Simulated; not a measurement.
# Ti: other elements on the same sites, part 2 of 3

What happens to the structure of Ti under Ti → Sc; Ti → Sn? Each swap replaces an element on all its sites; cell and atoms are relaxed again.

DFT PBE, scalar-relativistic, plane waves, PAW. The steps go on from the part before.

## (7) A first look at the start (Sn)

input.yaml reads:

```yaml
crystal:
  lattice:
    - [4.1587154108, 0.0, 0.0]
    - [-2.0793577054, 3.6015531929, 0.0]
    - [0.0, 0.0, 2.5719197868]
  atoms:
    - { symbol: Sn, position: [0.0, 0.0, 0.0] }
    - { symbol: Sn, position: [0.3333333333, 0.6666666667, 0.5] }
    - { symbol: Sn, position: [0.6666666667, 0.3333333333, 0.5] }
basis:
  ecutwfc: 420
kpoints:
  mp_grid: { grid: [6, 6, 8] }
hamiltonian:
  xc: pbe
scf:
  occupations: { method: gaussian, width: 0.1 }
output:
  forces: true
  stress: true
  eigenvalues: true
```

Command:

```sh
$ dft run input.yaml --threads 1 --pin off --max-ram 2560MiB --backend cpu --events-out ev --progress --plain --runs-dir out
```

The log of the run (excerpt; [...] marks lines left out):

```text
[...]
SCF converged after 6 iterations
Free energy (F): -18056.554515 eV
[...]
E sigma→0 (E₀):  -18056.552105 eV
Entropy (-TS):   -0.004821 eV (-1.607 meV/atom)
Fermi energy:    27.398474 eV
[...]
--- Forces (eV/Å), atoms counted from 1 ---
  atom   1  Sn    -0.00000000    -0.00000000     0.00000000
  atom   2  Sn     0.00000000    -0.00000000    -0.00000000
  atom   3  Sn     0.00000000     0.00000000     0.00000000
[...]
--- Stress (GPa, compression-positive) ---
      248.811804      -0.000000      -0.000000
        0.000000     248.811804       0.000000
       -0.000000       0.000000     213.848886
  P = ⅓ Tr σ = 237.1575 GPa (2371.575 kbar)
--- Band table (eV; the first three rows and the last of 35) ---
[... band rows left out ...]
[...]
```

Run time: 1.9 s. Hardware: 1 thread of Intel Xeon Platinum 8375C at 2.90GHz (Ice Lake), shared host; peak memory 0.37 GiB.

The probe gives pressure 237.2 GPa, largest force 0.00 eV/Å, gap on this mesh none (metal). Stress or forces are large, so a loose relaxation on a coarse mesh comes first.

## (8) A loose first relaxation (Sn)

Edit input.yaml of step 7 so:

```diff
@@ -21 +21,6 @@
   eigenvalues: true
+relax:
+  adjacent_minimum: "off"
+  f_tol: 0.05
+  max_steps: 60
+  cell: { stress_tol: 0.5 }
```

Command:

```sh
$ dft run input.yaml --threads 1 --pin off --max-ram 2560MiB --backend cpu --events-out ev --progress --plain --runs-dir out
```

The log of the run:

```text
Warning: RAYON_NUM_THREADS=1 ignored (pool sized by the plan → 1); use --threads N
[... 2 set-up lines as earlier in the session ...]
Pseudopotential: Sn, paw, valence charge 14, recommended cutoff 420 eV (normal), Sn.paw
[... 5 set-up lines as earlier in the session ...]
Crystal: 3 atoms, lattice volume = 38.522 Å³
Basis set: ecut = 420 eV, 747 PW (Γ), exchange–correlation on 60×60×36 points (8 copies of the dense FFT grid, shifted against one another)
Bands: 26, of which v1, the nominal top of the filled ones, is band 21 counted from 1 (20 counted from 0)
[... 1 set-up line as earlier in the session ...]
Space group: P6/mmm (ITA 191), of the structure as read, at distance tolerance 3.4e-5 Å
k-points: 35 of 288
Non-local potential: Sn, projectors of the file, l = 0: 2, l = 1: 2, l = 2: 2, l = 3: 2
[... 1 set-up line as earlier in the session ...]
PAW one-centre angular grid: Sn, 590 points (default); XC on 64 Gauss nodes
[... 3 set-up lines as earlier in the session ...]
SCF iter   1: F=—  HF=-18056.571568 eV  |F-HF|=—  |Δ(HF+E_count)|=         —  Δρ=1.64e-2  dr2=5.75e-2  ethr=1.77e-3  ⟨swp⟩=10.0  Hψ=5592  notcnv=0
preconditioner: auto → none  [insulator: Δε(μ)=0.139 eV  Ē_g=23.525 eV  σ=0.100 eV  W_gap=0.66  n_scr=8 (ndim 8)  ℏωp=38.8 eV  f_vac=0.000  D(μ)=1.08/eV (n_scr^D=6)  ε∞_Penn≈3.7]
SCF iter   2: F=—  HF=-18056.556519 eV  |F-HF|=—  |Δ(HF+E_count)|=   1.50e-2  Δρ=6.70e-3  dr2=7.82e-3  ethr=1.37e-4  ⟨swp⟩=3.0  Hψ=1681  notcnv=0  defer=20
SCF iter   3: F=—  HF=-18056.555075 eV  |F-HF|=—  |Δ(HF+E_count)|=   1.44e-3  Δρ=1.56e-3  dr2=1.46e-3  ethr=1.86e-5  ⟨swp⟩=2.2  Hψ=1423  notcnv=0  defer=20
SCF iter   4: F=—  HF=-18056.554510 eV  |F-HF|=—  |Δ(HF+E_count)|=   5.65e-4  Δρ=2.83e-4  dr2=3.25e-5  ethr=3.47e-6  ⟨swp⟩=2.4  Hψ=1566  notcnv=0  defer=20
SCF iter   5: F=—  HF=-18056.554515 eV  |F-HF|=—  |Δ(HF+E_count)|=   5.24e-6  Δρ=4.43e-5  dr2=4.54e-7  ethr=7.74e-8  ⟨swp⟩=2.5  Hψ=1235  notcnv=0  defer=20
SCF iter   6: F=-18056.554515 eV  HF=-18056.554515 eV  |F-HF|=1.64e-10  |Δ(HF+E_count)|=   7.83e-8  Δρ=5.91e-6  dr2=4.80e-9  ethr=2.38e-10  ⟨swp⟩=12.0  Hψ=5164  notcnv=0
SCF 1 converged in 6 iterations: F = -18056.554515 eV  dr2 = 4.80e-9
relax step   1: F+E_penalty+E_count = -18056.55451522 eV  Δ(F+E_penalty+E_count) = +0.000e0 eV  max|allowed force component| = 7.247e-17 eV/Å  Δτ_max = 0.0000 Å  P = +237.157 GPa  Ω = 38.522 Å³  (6 SCF iters, dr2 threshold 1.00e-7 eV, accepted)
Crystal: 3 atoms, lattice volume = 44.161 Å³
Basis set: ecut = 420 eV, 903 PW (Γ), exchange–correlation on 60×60×36 points (8 copies of the dense FFT grid, shifted against one another)
[... 2 set-up lines as earlier in the session ...]
iter 1 solved again at ethr=4.74e-5 eV; its pass at ethr=3.10e-3 eV (dr2=1.99e-2 eV) is discarded
SCF iter   1: F=—  HF=-18063.058748 eV  |F-HF|=—  |Δ(HF+E_count)|=         —  Δρ=7.26e-3  dr2=1.98e-2  ethr=4.74e-5  ⟨swp⟩=1.2  Hψ=6279  notcnv=0
preconditioner: auto → none  [metal: Δε(μ)=0.100 eV  Ē_g=22.734 eV  σ=0.100 eV  W_gap=0.49  n_scr=8 (ndim 8)  ℏωp=36.2 eV  f_vac=0.000  D(μ)=1.32/eV (n_scr^D=6)]
SCF iter   2: F=—  HF=-18063.052126 eV  |F-HF|=—  |Δ(HF+E_count)|=   6.62e-3  Δρ=3.24e-3  dr2=2.64e-3  ethr=4.72e-5  ⟨swp⟩=2.3  Hψ=1651  notcnv=0
SCF iter   3: F=—  HF=-18063.051353 eV  |F-HF|=—  |Δ(HF+E_count)|=   7.73e-4  Δρ=6.10e-4  dr2=1.72e-4  ethr=6.28e-6  ⟨swp⟩=2.5  Hψ=1467  notcnv=0
SCF iter   4: F=—  HF=-18063.051355 eV  |F-HF|=—  |Δ(HF+E_count)|=   2.45e-6  Δρ=1.46e-4  dr2=1.62e-5  ethr=4.08e-7  ⟨swp⟩=2.0  Hψ=1650  notcnv=0
SCF iter   5: F=—  HF=-18063.051352 eV  |F-HF|=—  |Δ(HF+E_count)|=   3.44e-6  Δρ=4.29e-5  dr2=3.63e-7  ethr=3.86e-8  ⟨swp⟩=2.1  Hψ=1434  notcnv=0
SCF iter   6: F=-18063.051353 eV  HF=-18063.051353 eV  |F-HF|=1.89e-9  |Δ(HF+E_count)|=   7.81e-7  Δρ=4.11e-6  dr2=3.86e-9  ethr=7.14e-10  ⟨swp⟩=7.9  Hψ=4156  notcnv=0
SCF 2 converged in 6 iterations: F = -18063.051353 eV  dr2 = 3.86e-9
relax step   2: F+E_penalty+E_count = -18063.05135284 eV  Δ(F+E_penalty+E_count) = -6.497e0 eV  max|allowed force component| = 5.551e-17 eV/Å  Δτ_max = 0.0000 Å  P = +140.547 GPa  Ω = 44.161 Å³  energy of the carried Pulay correction = -1.358e-2 eV  (6 SCF iters, dr2 threshold 3.00e-7 eV, accepted)
Crystal: 3 atoms, lattice volume = 50.321 Å³
Basis set: ecut = 420 eV, 963 PW (Γ), exchange–correlation on 60×60×36 points (8 copies of the dense FFT grid, shifted against one another)
iter 1 solved again at ethr=3.16e-5 eV; its pass at ethr=3.10e-3 eV (dr2=1.33e-2 eV) is discarded
SCF iter   1: F=—  HF=-18067.234075 eV  |F-HF|=—  |Δ(HF+E_count)|=         —  Δρ=5.60e-3  dr2=1.33e-2  ethr=3.16e-5  ⟨swp⟩=1.1  Hψ=6163  notcnv=0
preconditioner: auto → none  [metal: Δε(μ)=0.039 eV  Ē_g=21.880 eV  σ=0.100 eV  W_gap=0.22  n_scr=8 (ndim 8)  ℏωp=33.9 eV  f_vac=0.000  D(μ)=1.77/eV (n_scr^D=8)]
SCF iter   2: F=—  HF=-18067.230470 eV  |F-HF|=—  |Δ(HF+E_count)|=   3.61e-3  Δρ=2.63e-3  dr2=1.85e-3  ethr=3.16e-5  ⟨swp⟩=2.2  Hψ=1650  notcnv=0
SCF iter   3: F=—  HF=-18067.230211 eV  |F-HF|=—  |Δ(HF+E_count)|=   2.59e-4  Δρ=4.83e-4  dr2=1.11e-4  ethr=4.41e-6  ⟨swp⟩=2.7  Hψ=1495  notcnv=0
SCF iter   4: F=—  HF=-18067.230209 eV  |F-HF|=—  |Δ(HF+E_count)|=   1.49e-6  Δρ=1.17e-4  dr2=1.43e-5  ethr=2.63e-7  ⟨swp⟩=2.0  Hψ=1649  notcnv=0
SCF iter   5: F=—  HF=-18067.230205 eV  |F-HF|=—  |Δ(HF+E_count)|=   3.86e-6  Δρ=3.30e-5  dr2=3.34e-7  ethr=3.41e-8  ⟨swp⟩=2.3  Hψ=1455  notcnv=0
SCF iter   6: F=-18067.230206 eV  HF=-18067.230206 eV  |F-HF|=1.16e-10  |Δ(HF+E_count)|=   3.85e-7  Δρ=2.99e-6  dr2=2.67e-9  ethr=7.14e-10  ⟨swp⟩=6.5  Hψ=3943  notcnv=0
SCF 3 converged in 6 iterations: F = -18067.230206 eV  dr2 = 2.67e-9
relax step   3: F+E_penalty+E_count = -18067.23020585 eV  Δ(F+E_penalty+E_count) = -4.179e0 eV  max|allowed force component| = 1.696e-17 eV/Å  Δτ_max = 0.0000 Å  P = +81.678 GPa  Ω = 50.321 Å³  energy of the carried Pulay correction = -2.643e-2 eV  (6 SCF iters, dr2 threshold 3.00e-7 eV, accepted)
[... from here on, the SCF cycles and remarks between the steps are left out ...]
relax step   4: F+E_penalty+E_count = -18069.81324424 eV  Δ(F+E_penalty+E_count) = -2.583e0 eV  max|allowed force component| = 1.850e-17 eV/Å  Δτ_max = 0.0000 Å  P = +44.874 GPa  Ω = 57.013 Å³  energy of the carried Pulay correction = -3.851e-2 eV  (5 SCF iters, dr2 threshold 3.00e-7 eV, accepted)
relax step   5: F+E_penalty+E_count = -18071.24338106 eV  Δ(F+E_penalty+E_count) = -1.430e0 eV  max|allowed force component| = 3.932e-17 eV/Å  Δτ_max = 0.0000 Å  P = +20.036 GPa  Ω = 64.306 Å³  energy of the carried Pulay correction = -4.997e-2 eV  (5 SCF iters, dr2 threshold 3.00e-7 eV, accepted)
relax step   6: F+E_penalty+E_count = -18071.73582353 eV  Δ(F+E_penalty+E_count) = -4.924e-1 eV  max|allowed force component| = 2.872e-17 eV/Å  Δτ_max = 0.0000 Å  P = +0.328 GPa  Ω = 72.519 Å³  energy of the carried Pulay correction = -6.117e-2 eV  (5 SCF iters, dr2 threshold 3.00e-7 eV, accepted)
relax step   7: F+E_penalty+E_count = -18072.18658128 eV  Δ(F+E_penalty+E_count) = -4.508e-1 eV  max|allowed force component| = 2.564e-17 eV/Å  Δτ_max = 0.0000 Å  P = +9.438 GPa  Ω = 72.519 Å³  stress off target by 1.04e1 GPa  SCF on the basis re-selected at this cell (its energy is not comparable with the rows above)  (6 SCF iters)
relax step   8: F+E_penalty+E_count = -18072.38333845 eV  Δ(F+E_penalty+E_count) = -1.968e-1 eV  max|allowed force component| = 3.392e-17 eV/Å  Δτ_max = 0.0000 Å  P = +4.658 GPa  Ω = 77.034 Å³  energy of the carried Pulay correction = -1.283e-3 eV  (4 SCF iters, dr2 threshold 3.00e-7 eV, accepted)
relax step   9: F+E_penalty+E_count = -18072.46879438 eV  Δ(F+E_penalty+E_count) = -8.546e-2 eV  max|allowed force component| = 9.252e-18 eV/Å  Δτ_max = 0.0000 Å  P = -0.514 GPa  Ω = 84.360 Å³  energy of the carried Pulay correction = -3.660e-3 eV  (5 SCF iters, dr2 threshold 3.00e-7 eV, accepted)
relax step  10: F+E_penalty+E_count = -18072.47057623 eV  Δ(F+E_penalty+E_count) = -1.782e-3 eV  max|allowed force component| = 2.776e-17 eV/Å  Δτ_max = 0.0000 Å  P = +0.091 GPa  Ω = 83.282 Å³  energy of the carried Pulay correction = -3.290e-3 eV  (4 SCF iters, dr2 threshold 3.00e-7 eV, accepted)
Basis set: ecut = 420 eV, 1649 PW (Γ), exchange–correlation on 80×80×48 points (8 copies of the dense FFT grid, shifted against one another)
iter 1 solved again at ethr=1.34e-7 eV; its pass at ethr=3.10e-3 eV (dr2=5.62e-5 eV) is discarded
SCF iter   1: F=—  HF=-18072.472750 eV  |F-HF|=—  |Δ(HF+E_count)|=         —  Δρ=1.20e-4  dr2=2.05e-6  ethr=1.34e-7  ⟨swp⟩=3.0  Hψ=6301  notcnv=0
preconditioner: auto → Kerker (q_TF=auto, 2.434 Å⁻¹)  [metal: Δε(μ)=0.064 eV  Ē_g=19.463 eV  σ=0.100 eV  W_gap=0.33  n_scr=26 (ndim 8)  ℏωp=26.4 eV  f_vac=0.000  D(μ)=1.38/eV (n_scr^D=6)]
SCF iter   2: F=—  HF=-18072.472750 eV  |F-HF|=—  |Δ(HF+E_count)|=   2.82e-8  Δρ=5.90e-5  dr2=5.10e-7  ethr=4.87e-9  ⟨swp⟩=2.0  Hψ=1651  notcnv=0
SCF iter   3: F=—  HF=-18072.472751 eV  |F-HF|=—  |Δ(HF+E_count)|=   1.04e-6  Δρ=1.57e-5  dr2=8.07e-8  ethr=1.22e-9  ⟨swp⟩=2.0  Hψ=1653  notcnv=0
SCF iter   4: F=-18072.472751 eV  HF=-18072.472751 eV  |F-HF|=1.16e-10  |Δ(HF+E_count)|=   4.88e-8  Δρ=1.41e-6  dr2=1.65e-9  ethr=7.14e-12  ⟨swp⟩=4.5  Hψ=4208  notcnv=0
SCF 11 converged in 4 iterations: F = -18072.472751 eV  dr2 = 1.65e-9
relax step  11: F+E_penalty+E_count = -18072.47275135 eV  Δ(F+E_penalty+E_count) = -2.175e-3 eV  max|allowed force component| = 2.776e-17 eV/Å  Δτ_max = 0.0000 Å  P = +0.061 GPa  Ω = 83.282 Å³  stress off target by 1.07e-1 GPa  SCF on the basis re-selected at this cell (its energy is not comparable with the rows above)  (4 SCF iters)
basis re-selected at this cell: Δ(F+E_penalty+E_count) = -2.175e-3 eV, ΔP = -0.030 GPa vs the last step (what re-selecting the basis moved, of the pressure what is left beyond the Pulay correction that the steps carried, after the strain that the cell walked since its last selection, with what the two solves' SCF thresholds leave and, on support functions, any second-order correction that the steps lacked; it is no measure of the basis error at this ecutwfc). The dense FFT grid was sized anew with the basis: this SCF ran on 40×40×24 points, the steps before it on 36×36×24, so part of this shift can come from that change (see relax.cell in the input reference). This SCF's stress stands 1.07e-1 GPa from its target on what of the cell is left free (relax.cell.stress_tol is 5.00e-1 GPa) and its largest allowed force component is 2.78e-17 eV/Å (relax.f_tol is 5.00e-2 eV/Å): within both
SCF converged after 4 iterations
Free energy (F): -18072.472751 eV
Harris-Foulkes:  -18072.472751 eV  (|F-HF|=1.16e-10)
Internal energy: -18072.465836 eV  (E = F + TS)
E sigma→0 (E₀):  -18072.469293 eV
Entropy (-TS):   -0.006916 eV (-2.305 meV/atom)
Fermi energy:    10.519294 eV
--- Per-component energies (eV) ---
  E_band       = -255.550555
  E_kinetic    = 557.295189
  E_local      = -2525.870881  (includes V_loc(G=0)·N_el)
  E_nonlocal   = -98.068621
  E_hartree    = 1579.205835
  E_xc         = -1148.295437
  E_vxc        = -288.461874  (∫ρ·V_xc dr)
  E_paw        = -12404.634989  (= ΣΔE_a)
  E_vpaw       = -1058.853924  (= ΣTr[D̂ρ^β])
  E_aug_tail   = -0.000001  (compensation charges beyond the density's cutoff)
  E_ewald      = -4032.096930
  E_smearing   = -0.006916  (= −TS)
  E_closure    = 0.000000  (closes the sum)
  Σ components = -18072.472751   (vs F -18072.472751, Δ=0.00e0)
--- Forces (eV/Å), atoms counted from 1 ---
  atom   1  Sn     0.00000000    -0.00000000     0.00000000
  atom   2  Sn    -0.00000000     0.00000000     0.00000000
  atom   3  Sn     0.00000000    -0.00000000    -0.00000000
  max |Σ_I F_I| component: 1.39e-17 eV/Å
--- Stress (GPa, compression-positive) ---
        0.106572       0.000000      -0.000000
       -0.000000       0.106572      -0.000000
       -0.000000      -0.000000      -0.030632
  P = ⅓ Tr σ = 0.0608 GPa (0.608 kbar)
--- Band table (eV; the first three rows and the last of 35) ---
  k-point 0: bands = ["-11.1364", "-11.0385", "-11.0385", "-11.0373", "-10.9896", "-10.9896", "-10.9401", "-10.9211", "-10.9211", "-10.8617", "-10.8617", "-10.8433", "-10.8433", "-10.8018", "-10.8018", "-0.4093", "4.7912", "5.0750", "7.9848", "7.9848", "8.0999", "8.0999", "14.0102", "17.4939", "18.1485", "18.1485"]
  k-point 1: bands = ["-11.1051", "-11.0407", "-11.0407", "-11.0086", "-11.0035", "-11.0035", "-10.9208", "-10.9208", "-10.9083", "-10.8690", "-10.8690", "-10.8395", "-10.8395", "-10.8107", "-10.8107", "-0.1772", "4.9628", "5.2931", "8.1977", "8.1977", "8.3456", "8.3456", "11.8953", "16.8462", "16.9424", "17.7873"]
  k-point 2: bands = ["-11.0480", "-11.0480", "-11.0349", "-11.0349", "-11.0290", "-10.9394", "-10.9196", "-10.9196", "-10.8848", "-10.8848", "-10.8435", "-10.8435", "-10.8310", "-10.8212", "-10.8212", "0.5181", "5.3679", "5.9502", "8.7984", "8.7984", "9.0702", "9.0702", "9.2299", "13.9410", "14.0402", "16.1074"]
  k-point 34: bands = ["-11.0630", "-11.0630", "-11.0332", "-11.0332", "-10.9818", "-10.9778", "-10.9045", "-10.9045", "-10.9021", "-10.9021", "-10.8932", "-10.8641", "-10.7642", "-10.7443", "-10.7443", "4.6498", "4.6498", "5.0026", "6.4844", "7.2446", "7.2446", "11.8736", "13.0103", "13.0103", "13.1339", "13.1339"]
--- Relaxed structure (9 steps of the walk, 9 accepted, 2 SCFs on fresh bases) ---
  F+E_penalty+E_count = -18072.47275135 eV   max|allowed force component| = 2.776e-17 eV/Å   (the final SCF, on the basis selected at the relaxed cell)
  cell:  # Å, volume = 83.2820 Å³
    - [5.456322667870794, 3.92364175731028e-33, 0.0]
    - [-2.728161333935397, 4.72531404162099, 3.784900603888481e-17]
    - [0.0, 2.7028507515737337e-17, 3.230133276807462]
  atoms:
    - { symbol: Sn, position: [-5.994320510304509e-35, -9.608785941745917e-35, -5.200206309439301e-37] }
    - { symbol: Sn, position: [0.3333333333333333, 0.6666666666666666, 0.49999999999999994] }
    - { symbol: Sn, position: [0.6666666666666666, 0.3333333333333333, 0.49999999999999994] }
```

Wall time 28 s (1 thread of Intel Xeon Platinum 8375C at 2.90GHz (Ice Lake), shared host); peak memory 0.44 GiB.

Step by step:

| step | energy from step 1 (eV/cell) | largest force component (eV/Å) | pressure (GPa) | volume (Å³) |
| --- | --- | --- | --- | --- |
| 1 | 0.0000 | 0.0000 | 237.16 | 38.52 |
| 2 | -6.4968 | 0.0000 | 140.55 | 44.16 |
| 3 | -10.6757 | 0.0000 | 81.68 | 50.32 |
| 4 | -13.2587 | 0.0000 | 44.87 | 57.01 |
| 5 | -14.6889 | 0.0000 | 20.04 | 64.31 |
| 6 | -15.1813 | 0.0000 | 0.33 | 72.52 |
| 7 | -15.6321 | 0.0000 | 9.44 | 72.52 |
| 8 | -15.8288 | 0.0000 | 4.66 | 77.03 |
| 9 | -15.9143 | 0.0000 | -0.51 | 84.36 |
| 10 | -15.9161 | 0.0000 | 0.09 | 83.28 |
| 11 | -15.9182 | 0.0000 | 0.06 | 83.28 |

Step 1 is the start. Steps 7, 11 each repeat the geometry before them on a plane-wave basis chosen anew, so the energy can jump there without any move.

|  | before | after | change |
| --- | --- | --- | --- |
| a (Å) | 4.159 | 5.456 | +31.2 % |
| b (Å) | 4.159 | 5.456 | +31.2 % |
| c (Å) | 2.572 | 3.230 | +25.6 % |
| volume (Å³/atom) | 12.84 | 27.76 | +116.2 % |
| shortest distance (Å) | 2.401 | 3.150 | +31.2 % |
| space group (0.01 Å) | P6/mmm | P6/mmm | same |

The run keeps the 24 symmetry operations of the start, so it could not have lowered the symmetry.

(Continued in part 3 of 3.)
